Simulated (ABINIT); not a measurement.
A run of ABINIT 10.8.3 (patched build):

Contents of run.abi:

```
ndtset 3

pp_dirpath "./"
pseudos "Cr.LDA_PW-JTH.xml, Au.LDA_PW-JTH.xml, S.LDA_PW-JTH.xml"

structure "poscar:POSCAR"
natom 4

ecut 23.0
pawecutdg 45.0

kptopt 2
ngkpt 4 4 4
nshiftk 1
shiftk 0.0 0.0 0.0

ixc 7

nband 24
occopt 3
tsmear 0.00183747

nsppol 2
spinat
     0.0000000000     0.0000000000     3.0000000000
     0.0000000000     0.0000000000     0.0000000000
     0.0000000000     0.0000000000     0.0000000000
     0.0000000000     0.0000000000     0.0000000000
nsym 1

usepawu 1
lpawu 2 -1 -1
upawu 0.0 0.0 0.0 eV
jpawu 0.0 0.0 0.0 eV
dmatpuopt 3

nstep 120
tolvrs 1.0e-9

prteig 0
prtebands 0
prtden 0
prtwf 0

irdwfk 1
macro_uj 1
pawujat 1
pawujv1 -0.1 eV
pawujv2 0.05 eV
pawujv3 0.1 eV
```

The input POSCAR:

```
CrAuS2
1.0
    1.7706208600      1.0222684302      7.1080330971
   -1.7706208600      1.0222684302      7.1080330971
    0.0000000000     -2.0445368603      7.1080330971
Cr Au S
1 1 2
Direct
    0.5000000000      0.5000000000      0.5000000000  Cr
    0.0000000000      0.0000000000      0.0000000000  Au
    0.1076815400      0.1076815400      0.1076815400  S
    0.8923184600      0.8923184600      0.8923184600  S
```

File gs.abi:

```
pp_dirpath "./"
pseudos "Cr.LDA_PW-JTH.xml, Au.LDA_PW-JTH.xml, S.LDA_PW-JTH.xml"

structure "poscar:POSCAR"
natom 4

ecut 23.0
pawecutdg 45.0

kptopt 2
ngkpt 4 4 4
nshiftk 1
shiftk 0.0 0.0 0.0

ixc 7

nband 24
occopt 3
tsmear 0.00183747

nsppol 2
spinat
     0.0000000000     0.0000000000     3.0000000000
     0.0000000000     0.0000000000     0.0000000000
     0.0000000000     0.0000000000     0.0000000000
     0.0000000000     0.0000000000     0.0000000000
nsym 1

usepawu 1
lpawu 2 -1 -1
upawu 0.0 0.0 0.0 eV
jpawu 0.0 0.0 0.0 eV
dmatpuopt 3

nstep 120
tolvrs 1.0e-9

prteig 0
prtebands 0
prtden 0
```

Potentials or basis: JTH PAW LDA v2.0.

Run with:

```bash
$ abinit gs.abi > log 2>&1
$ ln -s gso_WFK runi_DS1_WFK
$ ln -s gso_WFK runi_DS2_WFK
$ ln -s gso_WFK runi_DS3_WFK
$ abinit run.abi > log 2>&1
$ lruj runo_DS1_LRUJ.nc runo_DS2_LRUJ.nc runo_DS3_LRUJ.nc > lruj.log 2>&1
```

Hardware: 1 thread of Arm Neoverse N1 (shared host).

Task: Estimate the wall time of this run.

Result: Run time: 96 min on 1 thread of Arm Neoverse N1, with other jobs on the host, peak memory 0.55 GiB. Counts: scf iterations 102, mpi ranks 1, k points 36, bands 24, plane waves 2748.
